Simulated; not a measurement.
**TiAg: one candidate of a structure search**

Aim: relax a trial structure of TiAg and see where it ends.

Program: an electronic-structure code. Level of theory: DFT PBE, scalar-relativistic, plane waves, PAW. These are calculated values, not measurements.

## (1) The starting structure

Symmetry: Fm-3m, No. 225, cubic system. Conventional cell: a = 5.105 Å, b = 5.105 Å, c = 5.105 Å, α = 90.00°, β = 90.00°, γ = 90.00°. Around Ti (site symmetry m-3m) lie 6 Ag at 2.55 Å. Ag (site symmetry m-3m) is surrounded by 6 Ti at 2.55 Å.

Coordinates:

```
CELL_PARAMETERS angstrom
0.00000 2.55272 2.55272
2.55272 0.00000 2.55272
2.55272 2.55272 0.00000
ATOMIC_POSITIONS crystal
Ti 0.00000 0.00000 0.00000
Ag 0.50000 0.50000 0.50000
```

Recipe of the guess: species swapped into a database cell of DyTe (Fm-3m, No. 225), with Ti on the Dy sites and Ag on the Te sites. The dimensions are guesses.

## (2) A first look at the guess

input.yaml reads:

```yaml
crystal:
  lattice:
    - [0.0, 2.55272201, 2.55272201]
    - [2.55272201, 0.0, 2.55272201]
    - [2.55272201, 2.55272201, 0.0]
  atoms:
    - { symbol: Ti, position: [0.0, 0.0, 0.0] }
    - { symbol: Ag, position: [0.5, 0.5, 0.5] }
basis:
  ecutwfc: 420
kpoints:
  mp_grid: { grid: [6, 6, 6] }
hamiltonian:
  xc: pbe
scf:
  occupations: { method: gaussian, width: 0.1 }
  lower_state_search: "off"
output:
  forces: true
  stress: true
  eigenvalues: true
```

Run with:

```sh
> dft run input.yaml --threads 1 --pin off --max-ram 2048MiB --backend cpu --events-out ev --progress --plain --runs-dir out
```

What it wrote (excerpt; [...] marks lines left out):

```text
[...]
SCF converged after 6 iterations
Free energy (F): -10088.570802 eV
[...]
E sigma→0 (E₀):  -10088.564466 eV
Entropy (-TS):   -0.012672 eV (-6.336 meV/atom)
Fermi energy:    16.486336 eV
[...]
--- Forces (eV/Å), atoms counted from 1 ---
  atom   1  Ti    -0.00000000     0.00000000     0.00000000
  atom   2  Ag     0.00000000     0.00000000     0.00000000
[...]
--- Stress (GPa, compression-positive) ---
       22.633616       0.000000       0.000000
       -0.000000      22.633616       0.000000
        0.000000      -0.000000      22.633616
  P = ⅓ Tr σ = 22.6336 GPa (226.336 kbar)
--- Band table (eV; the first three rows and the last of 16) ---
  k-point 0: bands = ["-76.9461", "-40.7921", "-40.3987", "-40.3987", "-40.3987", "-17.0422", "-17.0422", "-17.0422", "8.9233", "9.8748", "9.8748", "10.1720", "10.1720", "10.1720", "17.7221", "17.7221", "17.7221", "18.8651", "18.8651", "25.5985"]
[...]
```

Wall time 0.56 s (1 thread of Intel Xeon 6975P-C (Granite Rapids), shared host); peak memory 0.34 GiB.

From the probe: pressure 22.6 GPa, largest force 0.00 eV/Å, gap on this mesh none (metal). A cheap, loose relaxation comes first.

## (3) A loose first relaxation

Changes to input.yaml since step 2:

```diff
@@ -21 +21,6 @@
   eigenvalues: true
+relax:
+  adjacent_minimum: "off"
+  f_tol: 0.04
+  max_steps: 70
+  cell: { stress_tol: 0.4 }
```

Run with:

```sh
> dft run input.yaml --threads 1 --pin off --max-ram 2048MiB --backend cpu --events-out ev --progress --plain --runs-dir out
```

What it wrote:

```text
Warning: RAYON_NUM_THREADS=1 ignored (pool sized by the plan → 1); use --threads N
Engine: dft, x86_64-unknown-linux-gnu
Pseudopotentials: kind: paw
Pseudopotential: Ti, paw, valence charge 12, recommended cutoff 420 eV (normal), Ti.paw
Pseudopotential: Ag, paw, valence charge 19, recommended cutoff 420 eV (normal), Ag.paw
Functional definition: PBE
  parameter kappa = 0.804
  parameter beta = 0.06672455060314922
  exchange = pbe_x(kappa = kappa, mu = beta*pi^2/3)
  correlation = pbe_c(beta = beta)
Crystal: 2 atoms, lattice volume = 33.269 Å³
Basis set: ecut = 420 eV, 645 PW (Γ), exchange–correlation on 50×50×50 points (8 copies of the dense FFT grid, shifted against one another)
Bands: 20, of which v1, the nominal top of the filled ones, is band 16 counted from 1 (15 counted from 0)
Symmetry: 48 space group operations
Space group: Fm-3m (ITA 225), of the structure as read, at distance tolerance 3.2e-5 Å
k-points: 16 of 216
Non-local potential: Ti, projectors of the file, l = 0: 3, l = 1: 2, l = 2: 3, l = 3: 1
Non-local potential: Ag, projectors of the file, l = 0: 3, l = 1: 2, l = 2: 2, l = 3: 1
PAW form: soft (Blöchl's): semilocal exchange-correlation on the pseudo side does not see the compensation charge
PAW one-centre angular grid: Ti, 590 points (default); XC on 64 Gauss nodes
PAW one-centre angular grid: Ag, 590 points (default); XC on 64 Gauss nodes
Initial density: superposition of atomic densities (neutral atoms: chi_scale 0, normalization atom), corrected by the library's trained network
Initial wavefunctions: pseudopotential atomic-orbital guess
Functional: x = pbe(κ = 0.804, μ = 0.2195149727645171), c = pbe(β = 0.06672455060314922)
SCF iter   1: F=—  HF=-10088.571943 eV  |F-HF|=—  |Δ(HF+E_count)|=         —  Δρ=4.15e-3  dr2=8.18e-3  ethr=1.77e-3  ⟨swp⟩=3.9  Hψ=1199  notcnv=0
preconditioner: auto → none  [insulator: Δε(μ)=0.117 eV  Ē_g=6.593 eV  σ=0.100 eV  W_gap=0.54  n_scr=14 (ndim 8)  ℏωp=24.9 eV  f_vac=0.000  D(μ)=2.63/eV (n_scr^D=26)  ε∞_Penn≈15.3]
SCF iter   2: F=—  HF=-10088.570880 eV  |F-HF|=—  |Δ(HF+E_count)|=   1.06e-3  Δρ=1.32e-3  dr2=8.61e-4  ethr=2.64e-5  ⟨swp⟩=1.6  Hψ=460  notcnv=0
SCF iter   3: F=—  HF=-10088.570809 eV  |F-HF|=—  |Δ(HF+E_count)|=   7.11e-5  Δρ=2.87e-4  dr2=2.12e-5  ethr=2.78e-6  ⟨swp⟩=1.8  Hψ=349  notcnv=0
SCF iter   4: F=—  HF=-10088.570801 eV  |F-HF|=—  |Δ(HF+E_count)|=   7.92e-6  Δρ=7.86e-5  dr2=1.14e-6  ethr=6.83e-8  ⟨swp⟩=2.1  Hψ=470  notcnv=0
iter 5 did not close the SCF: its close was put off for the readings that it lacked (scf_convergence_deferred on its scf_iter line)
SCF iter   5: F=-10088.570802 eV  HF=-10088.570802 eV  |F-HF|=3.45e-8  |Δ(HF+E_count)|=   1.08e-6  Δρ=1.21e-5  dr2=1.60e-8  ethr=3.68e-9  ⟨swp⟩=2.7  Hψ=548  notcnv=0
SCF iter   6: F=-10088.570802 eV  HF=-10088.570802 eV  |F-HF|=2.73e-10  |Δ(HF+E_count)|=   3.64e-8  Δρ=1.60e-6  dr2=5.96e-10  ethr=5.17e-11  ⟨swp⟩=2.7  Hψ=1060  notcnv=0
SCF 1 converged in 6 iterations: F = -10088.570802 eV  dr2 = 5.96e-10
relax step   1: F+E_penalty+E_count = -10088.57080198 eV  Δ(F+E_penalty+E_count) = +0.000e0 eV  max|allowed force component| = 6.587e-29 eV/Å  Δτ_max = 0.0000 Å  P = +22.634 GPa  Ω = 33.269 Å³  (6 SCF iters, dr2 threshold 1.00e-7 eV, accepted)
Crystal: 2 atoms, lattice volume = 38.376 Å³
Basis set: ecut = 420 eV, 749 PW (Γ), exchange–correlation on 50×50×50 points (8 copies of the dense FFT grid, shifted against one another)
Initial density: handed on by an earlier stage of this run
Initial wavefunctions: those handed on with the density
iter 1 solved again at ethr=1.59e-3 eV; its pass at ethr=3.10e-3 eV (dr2=4.92e-1 eV) is discarded
SCF iter   1: F=—  HF=-10089.039903 eV  |F-HF|=—  |Δ(HF+E_count)|=         —  Δρ=2.81e-2  dr2=4.94e-1  ethr=1.59e-3  ⟨swp⟩=1.0  Hψ=1692  notcnv=0
preconditioner: auto → Kerker (q_TF=auto, 2.633 Å⁻¹)  [metal: Δε(μ)=0.094 eV  Ē_g=6.291 eV  σ=0.100 eV  W_gap=0.46  n_scr=14 (ndim 8)  ℏωp=23.2 eV  f_vac=0.000  D(μ)=4.43/eV (n_scr^D=58)]
SCF iter   2: F=—  HF=-10088.944519 eV  |F-HF|=—  |Δ(HF+E_count)|=   9.54e-2  Δρ=9.81e-3  dr2=2.33e-2  ethr=1.59e-3  ⟨swp⟩=2.2  Hψ=506  notcnv=0
SCF iter   3: F=—  HF=-10088.939081 eV  |F-HF|=—  |Δ(HF+E_count)|=   5.44e-3  Δρ=5.23e-3  dr2=9.83e-3  ethr=7.52e-5  ⟨swp⟩=2.2  Hψ=556  notcnv=0
SCF iter   4: F=—  HF=-10088.936713 eV  |F-HF|=—  |Δ(HF+E_count)|=   2.37e-3  Δρ=1.70e-3  dr2=1.02e-3  ethr=3.17e-5  ⟨swp⟩=2.1  Hψ=492  notcnv=0
SCF iter   5: F=—  HF=-10088.936439 eV  |F-HF|=—  |Δ(HF+E_count)|=   2.73e-4  Δρ=4.28e-4  dr2=5.30e-5  ethr=3.30e-6  ⟨swp⟩=2.1  Hψ=487  notcnv=0
SCF iter   6: F=—  HF=-10088.936438 eV  |F-HF|=—  |Δ(HF+E_count)|=   7.32e-7  Δρ=1.32e-4  dr2=8.46e-6  ethr=1.71e-7  ⟨swp⟩=2.2  Hψ=537  notcnv=0
SCF iter   7: F=—  HF=-10088.936438 eV  |F-HF|=—  |Δ(HF+E_count)|=   2.75e-7  Δρ=3.49e-5  dr2=6.67e-7  ethr=2.73e-8  ⟨swp⟩=2.0  Hψ=418  notcnv=0
SCF iter   8: F=-10088.936438 eV  HF=-10088.936438 eV  |F-HF|=1.09e-11  |Δ(HF+E_count)|=   4.32e-8  Δρ=5.57e-6  dr2=1.10e-8  ethr=6.45e-10  ⟨swp⟩=5.0  Hψ=1060  notcnv=0
SCF 2 converged in 8 iterations: F = -10088.936438 eV  dr2 = 1.10e-8
relax step   2: F+E_penalty+E_count = -10088.93643804 eV  Δ(F+E_penalty+E_count) = -3.656e-1 eV  max|allowed force component| = 6.735e-29 eV/Å  Δτ_max = 0.0000 Å  P = +2.761 GPa  Ω = 38.376 Å³  energy of the carried Pulay correction = -1.514e-3 eV  (8 SCF iters, dr2 threshold 2.00e-7 eV, accepted)
Crystal: 2 atoms, lattice volume = 39.211 Å³
iter 1 solved again at ethr=3.14e-5 eV; its pass at ethr=3.10e-3 eV (dr2=9.75e-3 eV) is discarded
SCF iter   1: F=—  HF=-10088.946985 eV  |F-HF|=—  |Δ(HF+E_count)|=         —  Δρ=3.97e-3  dr2=9.89e-3  ethr=3.14e-5  ⟨swp⟩=1.3  Hψ=1602  notcnv=0
preconditioner: auto → Kerker (q_TF=auto, 2.624 Å⁻¹)  [metal: Δε(μ)=0.069 eV  Ē_g=5.731 eV  σ=0.100 eV  W_gap=0.34  n_scr=14 (ndim 8)  ℏωp=23.0 eV  f_vac=0.000  D(μ)=4.10/eV (n_scr^D=58)]
SCF iter   2: F=—  HF=-10088.945123 eV  |F-HF|=—  |Δ(HF+E_count)|=   1.86e-3  Δρ=1.43e-3  dr2=4.81e-4  ethr=3.14e-5  ⟨swp⟩=2.0  Hψ=428  notcnv=0
SCF iter   3: F=—  HF=-10088.945014 eV  |F-HF|=—  |Δ(HF+E_count)|=   1.09e-4  Δρ=7.26e-4  dr2=1.88e-4  ethr=1.55e-6  ⟨swp⟩=2.3  Hψ=446  notcnv=0
SCF iter   4: F=—  HF=-10088.944993 eV  |F-HF|=—  |Δ(HF+E_count)|=   2.08e-5  Δρ=3.87e-4  dr2=5.72e-5  ethr=6.07e-7  ⟨swp⟩=1.6  Hψ=361  notcnv=0
SCF iter   5: F=—  HF=-10088.944975 eV  |F-HF|=—  |Δ(HF+E_count)|=   1.77e-5  Δρ=9.20e-5  dr2=3.37e-6  ethr=1.84e-7  ⟨swp⟩=2.2  Hψ=489  notcnv=0
SCF iter   6: F=—  HF=-10088.944975 eV  |F-HF|=—  |Δ(HF+E_count)|=   6.68e-7  Δρ=1.83e-5  dr2=2.08e-7  ethr=1.09e-8  ⟨swp⟩=2.8  Hψ=571  notcnv=0
SCF iter   7: F=-10088.944975 eV  HF=-10088.944975 eV  |F-HF|=3.21e-9  |Δ(HF+E_count)|=   2.08e-8  Δρ=4.07e-6  dr2=7.66e-9  ethr=6.45e-10  ⟨swp⟩=4.0  Hψ=977  notcnv=0
SCF 3 converged in 7 iterations: F = -10088.944975 eV  dr2 = 7.66e-9
relax step   3: F+E_penalty+E_count = -10088.94497463 eV  Δ(F+E_penalty+E_count) = -8.537e-3 eV  max|allowed force component| = 4.631e-29 eV/Å  Δτ_max = 0.0000 Å  P = +0.640 GPa  Ω = 39.211 Å³  energy of the carried Pulay correction = -1.742e-3 eV  (7 SCF iters, dr2 threshold 2.00e-7 eV, accepted)
Crystal: 2 atoms, lattice volume = 39.470 Å³
iter 1 solved again at ethr=2.70e-6 eV; its pass at ethr=3.10e-3 eV (dr2=8.37e-4 eV) is discarded
SCF iter   1: F=—  HF=-10088.945620 eV  |F-HF|=—  |Δ(HF+E_count)|=         —  Δρ=1.20e-3  dr2=9.04e-4  ethr=2.70e-6  ⟨swp⟩=2.0  Hψ=1507  notcnv=0
preconditioner: auto → Kerker (q_TF=auto, 2.621 Å⁻¹)  [metal: Δε(μ)=0.075 eV  Ē_g=5.654 eV  σ=0.100 eV  W_gap=0.36  n_scr=14 (ndim 8)  ℏωp=22.9 eV  f_vac=0.000  D(μ)=4.09/eV (n_scr^D=58)]
SCF iter   2: F=—  HF=-10088.945479 eV  |F-HF|=—  |Δ(HF+E_count)|=   1.41e-4  Δρ=4.93e-4  dr2=1.78e-4  ethr=2.70e-6  ⟨swp⟩=1.6  Hψ=351  notcnv=0
SCF iter   3: F=—  HF=-10088.945444 eV  |F-HF|=—  |Δ(HF+E_count)|=   3.50e-5  Δρ=1.43e-4  dr2=1.19e-5  ethr=5.74e-7  ⟨swp⟩=1.9  Hψ=397  notcnv=0
SCF iter   4: F=—  HF=-10088.945441 eV  |F-HF|=—  |Δ(HF+E_count)|=   2.82e-6  Δρ=3.23e-5  dr2=3.01e-7  ethr=3.85e-8  ⟨swp⟩=2.2  Hψ=464  notcnv=0
iter 5 did not close the SCF: its close was put off for the readings that it lacked (scf_convergence_deferred on its scf_iter line)
SCF iter   5: F=-10088.945441 eV  HF=-10088.945441 eV  |F-HF|=3.00e-9  |Δ(HF+E_count)|=   1.16e-8  Δρ=7.78e-6  dr2=2.43e-8  ethr=9.72e-10  ⟨swp⟩=2.2  Hψ=532  notcnv=0
SCF iter   6: F=-10088.945441 eV  HF=-10088.945441 eV  |F-HF|=4.91e-11  |Δ(HF+E_count)|=   3.11e-9  Δρ=2.22e-6  dr2=1.69e-9  ethr=7.84e-11  ⟨swp⟩=1.9  Hψ=988  notcnv=0
SCF 4 converged in 6 iterations: F = -10088.945441 eV  dr2 = 1.69e-9
relax step   4: F+E_penalty+E_count = -10088.94544148 eV  Δ(F+E_penalty+E_count) = -4.668e-4 eV  max|allowed force component| = 3.589e-29 eV/Å  Δτ_max = 0.0000 Å  P = +0.027 GPa  Ω = 39.470 Å³  energy of the carried Pulay correction = -1.811e-3 eV  (6 SCF iters, dr2 threshold 2.00e-7 eV, accepted)
Basis set: ecut = 420 eV, 749 PW (Γ), exchange–correlation on 54×54×54 points (8 copies of the dense FFT grid, shifted against one another)
Initial wavefunctions: pseudopotential atomic-orbital guess (no wavefunctions were taken with the density)
iter 1 solved again at ethr=2.29e-8 eV; its pass at ethr=3.10e-3 eV (dr2=7.11e-6 eV) is discarded
SCF iter   1: F=—  HF=-10088.947099 eV  |F-HF|=—  |Δ(HF+E_count)|=         —  Δρ=6.35e-4  dr2=7.00e-6  ethr=2.29e-8  ⟨swp⟩=3.0  Hψ=2098  notcnv=0
preconditioner: auto → Kerker (q_TF=auto, 2.621 Å⁻¹)  [metal: Δε(μ)=0.075 eV  Ē_g=5.634 eV  σ=0.100 eV  W_gap=0.36  n_scr=14 (ndim 8)  ℏωp=22.9 eV  f_vac=0.000  D(μ)=4.06/eV (n_scr^D=58)]
SCF iter   2: F=—  HF=-10088.947480 eV  |F-HF|=—  |Δ(HF+E_count)|=   3.82e-4  Δρ=3.26e-4  dr2=2.23e-6  ethr=2.26e-8  ⟨swp⟩=2.7  Hψ=528  notcnv=0
SCF iter   3: F=—  HF=-10088.947603 eV  |F-HF|=—  |Δ(HF+E_count)|=   1.23e-4  Δρ=2.23e-5  dr2=3.80e-8  ethr=7.20e-9  ⟨swp⟩=2.9  Hψ=564  notcnv=0
iter 4 did not close the SCF: its close was put off for the readings that it lacked (scf_convergence_deferred on its scf_iter line)
SCF iter   4: F=-10088.947604 eV  HF=-10088.947604 eV  |F-HF|=2.49e-9  |Δ(HF+E_count)|=   4.41e-7  Δρ=2.52e-6  dr2=7.35e-10  ethr=1.22e-10  ⟨swp⟩=2.1  Hψ=422  notcnv=0
iter 5 did not close the SCF: its close was put off for the readings that it lacked (scf_convergence_deferred on its scf_iter line)
SCF iter   5: F=-10088.947604 eV  HF=-10088.947604 eV  |F-HF|=4.37e-11  |Δ(HF+E_count)|=   2.64e-9  Δρ=6.27e-7  dr2=5.78e-11  ethr=2.37e-12  ⟨swp⟩=2.0  Hψ=441  notcnv=0
SCF iter   6: F=-10088.947604 eV  HF=-10088.947604 eV  |F-HF|=3.64e-12  |Δ(HF+E_count)|=  6.55e-11  Δρ=2.07e-7  dr2=9.69e-12  ethr=1.00e-12  ⟨swp⟩=2.0  Hψ=955  notcnv=0
SCF 5 converged in 6 iterations: F = -10088.947604 eV  dr2 = 9.69e-12
relax step   5: F+E_penalty+E_count = -10088.94760372 eV  Δ(F+E_penalty+E_count) = -2.162e-3 eV  max|allowed force component| = 2.028e-29 eV/Å  Δτ_max = 0.0000 Å  P = +0.129 GPa  Ω = 39.470 Å³  stress off target by 1.29e-1 GPa  SCF on the basis re-selected at this cell (its energy is not comparable with the rows above)  (6 SCF iters)
basis re-selected at this cell: Δ(F+E_penalty+E_count) = -2.162e-3 eV, ΔP = +0.102 GPa vs the last step (what re-selecting the basis moved, of the pressure what is left beyond the Pulay correction that the steps carried, after the strain that the cell walked since its last selection, with what the two solves' SCF thresholds leave and, on support functions, any second-order correction that the steps lacked; it is no measure of the basis error at this ecutwfc). The dense FFT grid was sized anew with the basis: this SCF ran on 27×27×27 points, the steps before it on 25×25×25, so part of this shift can come from that change (see relax.cell in the input reference). This SCF's stress stands 1.29e-1 GPa from its target on what of the cell is left free (relax.cell.stress_tol is 4.00e-1 GPa) and its largest allowed force component is 2.03e-29 eV/Å (relax.f_tol is 4.00e-2 eV/Å): within both
SCF converged after 6 iterations
Free energy (F): -10088.947604 eV
Harris-Foulkes:  -10088.947604 eV  (|F-HF|=3.64e-12)
Internal energy: -10088.927288 eV  (E = F + TS)
E sigma→0 (E₀):  -10088.937446 eV
Entropy (-TS):   -0.020315 eV (-10.158 meV/atom)
Fermi energy:    13.279205 eV
--- Per-component energies (eV) ---
  E_band       = -491.844544
  E_kinetic    = 796.995189
  E_local      = -3553.150968  (includes V_loc(G=0)·N_el)
  E_nonlocal   = 85.923573
  E_hartree    = 1556.895758
  E_xc         = -281.959107
  E_vxc        = -356.329785  (∫ρ·V_xc dr)
  E_paw        = -4947.323040  (= ΣΔE_a)
  E_vpaw       = -579.074659  (= ΣTr[D̂ρ^β])
  E_aug_tail   = 0.000412  (compensation charges beyond the density's cutoff)
  E_ewald      = -3746.309107
  E_smearing   = -0.020315  (= −TS)
  E_closure    = -0.000000  (closes the sum)
  Σ components = -10088.947604   (vs F -10088.947604, Δ=0.00e0)
--- Forces (eV/Å), atoms counted from 1 ---
  atom   1  Ti     0.00000000    -0.00000000     0.00000000
  atom   2  Ag     0.00000000    -0.00000000     0.00000000
  max |Σ_I F_I| component: 4.36e-29 eV/Å
--- Stress (GPa, compression-positive) ---
        0.128845       0.000000       0.000000
        0.000000       0.128845      -0.000000
        0.000000       0.000000       0.128845
  P = ⅓ Tr σ = 0.1288 GPa (1.288 kbar)
--- Band table (eV; the first three rows and the last of 16) ---
  k-point 0: bands = ["-79.5569", "-44.2804", "-43.0032", "-43.0032", "-43.0032", "-20.5068", "-20.5068", "-20.5068", "6.5710", "7.5396", "7.5396", "7.8035", "7.8035", "7.8035", "14.2126", "14.2126", "14.2126", "15.0359", "15.0359", "22.0751"]
  k-point 1: bands = ["-79.5568", "-44.2818", "-43.0034", "-43.0034", "-43.0018", "-20.5175", "-20.5097", "-20.5097", "7.0478", "7.6474", "7.6474", "7.8267", "7.9272", "7.9272", "13.8922", "14.1000", "14.1000", "14.6243", "14.6243", "19.6550"]
  k-point 2: bands = ["-79.5567", "-44.2847", "-43.0036", "-43.0036", "-42.9988", "-20.5388", "-20.5154", "-20.5154", "7.6322", "7.8524", "7.8524", "8.2402", "8.2402", "8.6993", "12.9184", "13.3928", "13.3928", "14.3579", "14.3579", "16.4991"]
  k-point 15: bands = ["-79.5566", "-44.2787", "-43.0069", "-43.0057", "-43.0024", "-20.5363", "-20.5261", "-20.5253", "7.5687", "7.5876", "7.9682", "8.2162", "8.5742", "10.7239", "12.6040", "13.3685", "13.6473", "14.5933", "15.1096", "16.2509"]
--- Relaxed structure (4 steps of the walk, 4 accepted, 1 SCFs on fresh bases) ---
  F+E_penalty+E_count = -10088.94760372 eV   max|allowed force component| = 2.028e-29 eV/Å   (the final SCF, on the basis selected at the relaxed cell)
  cell:  # Å, volume = 39.4700 Å³
    - [-3.6941447238493013e-34, 2.7023759149148523, 2.7023759149148523]
    - [2.7023759149148523, -9.999667614557594e-34, 2.7023759149148523]
    - [2.7023759149148523, 2.7023759149148523, 1.853441576965771e-33]
  atoms:
    - { symbol: Ti, position: [4.715383071655815e-36, -7.07307460747193e-36, -1.9647429465025883e-35] }
    - { symbol: Ag, position: [0.5, 0.5, 0.5] }
```

It took 2.8 s on 1 thread of Intel Xeon 6975P-C (Granite Rapids), shared host; peak memory 0.37 GiB.

Step by step:

| step | E - E(step 1) (eV/cell) | largest force component (eV/Å) | pressure (GPa) | volume (Å³) |
| --- | --- | --- | --- | --- |
| 1 | 0.0000 | 0.0000 | 22.63 | 33.27 |
| 2 | -0.3656 | 0.0000 | 2.76 | 38.38 |
| 3 | -0.3742 | 0.0000 | 0.64 | 39.21 |
| 4 | -0.3746 | 0.0000 | 0.03 | 39.47 |
| 5 | -0.3768 | 0.0000 | 0.13 | 39.47 |

Step 1 is the start. Step 5 repeats the geometry before it on a plane-wave basis chosen anew for that cell, so its energy need not be comparable with the rows above.

Lengths and angles in the start's conventional setting:

|  | before | after | change |
| --- | --- | --- | --- |
| a (Å) | 5.105 | 5.405 | +5.9 % |
| b (Å) | 5.105 | 5.405 | +5.9 % |
| c (Å) | 5.105 | 5.405 | +5.9 % |
| volume (Å³/atom) | 16.63 | 19.74 | +18.6 % |
| shortest distance (Å) | 2.553 | 2.702 | +5.9 % |
| space group (0.01 Å) | Fm-3m | Fm-3m | same |

Forces and stress were held to the start's 48 operations: a distortion of lower symmetry was not tested.

## (4) Spin check on a coarse mesh

input.yaml reads:

```yaml
crystal:
  lattice:
    - [0.0, 2.7023759149, 2.7023759149]
    - [2.7023759149, 0.0, 2.7023759149]
    - [2.7023759149, 2.7023759149, 0.0]
  atoms:
    - { symbol: Ti, position: [0.0, 0.0, 0.0], spin: 1.0 }
    - { symbol: Ag, position: [0.5, 0.5, 0.5] }
basis:
  ecutwfc: 420
kpoints:
  mp_grid: { grid: [6, 6, 6] }
hamiltonian:
  xc: pbe
scf:
  occupations: { method: gaussian, width: 0.1 }
  lower_state_search: "off"
output:
  forces: true
  stress: true
  eigenvalues: true
  populations: true
magnetization:
  spin_polarized: true
```

Run with:

```sh
> dft run input.yaml --threads 1 --pin off --max-ram 2048MiB --backend cpu --events-out ev --progress --plain --runs-dir out
```

What it wrote (excerpt; [...] marks lines left out):

```text
[...]
SCF converged after 18 iterations
Magnetization: 1.1918 μB (16.0959 up, 14.9041 down)
Absolute magnetization: 1.1954 μB (∫|ρ↑−ρ↓|, with the PAW one-centre terms)
Spin contamination: 0.0062 ħ² per cell (⟨S²⟩ above its minimum at these occupations)
Per-site moments (μB) at R_I (Å): [(0.8416531861809601, 1.1147300648962502), (0.06625669879562618, 1.1147300648962502)]
Free energy (F): -10088.966839 eV
[...]
E sigma→0 (E₀):  -10088.957888 eV
Entropy (-TS):   -0.017903 eV (-8.951 meV/atom)
Fermi energy:    13.299603 eV
[...]
--- Forces (eV/Å), atoms counted from 1 ---
  atom   1  Ti    -0.00000000    -0.00000000     0.00000000
  atom   2  Ag     0.00000000     0.00000000     0.00000000
[...]
--- Stress (GPa, compression-positive) ---
        1.575483      -0.000000      -0.000000
       -0.000000       1.575483       0.000000
        0.000000       0.000000       1.575483
  P = ⅓ Tr σ = 1.5755 GPa (15.755 kbar)
--- Band table (eV; the first three rows and the last of 32) ---
  k-point 0 ↑: bands = ["-79.5265", "-44.5910", "-42.9752", "-42.9752", "-42.9752", "-20.8239", "-20.8239", "-20.8239", "6.4246", "7.5024", "7.5024", "7.7851", "7.7851", "7.7851", "13.9752", "13.9752", "13.9752", "14.6829", "14.6829", "21.9207"]
[...]
--- Löwdin populations: 2 sites ---
  site symbol       q [e]    m [muB]
     0     Ti     11.7872     1.1323
     1     Ag     18.8245     0.0077
  spilling = 0.012525 (of n_electrons = 31.000000)
```

Wall time 2 s (1 thread of Intel Xeon 6975P-C (Granite Rapids), shared host); peak memory 0.33 GiB.

Per atom:

```
atom  moment in the atom's sphere (μB)  Löwdin electrons
 Ti1                              0.84             11.79
 Ag2                              0.07             18.82
```

The Löwdin counts miss 0.39 of the 31 electrons, which the atomic orbitals do not span, so they are no charges.

The same cell is solved with trial moments on Ti. The largest site moment that stays is 0.84 μB and the cell's total 1.19 μB. The workflow keeps spin only above 0.25 μB on a site, so spin is kept from here on.

(Continued in part 2 of 2.)
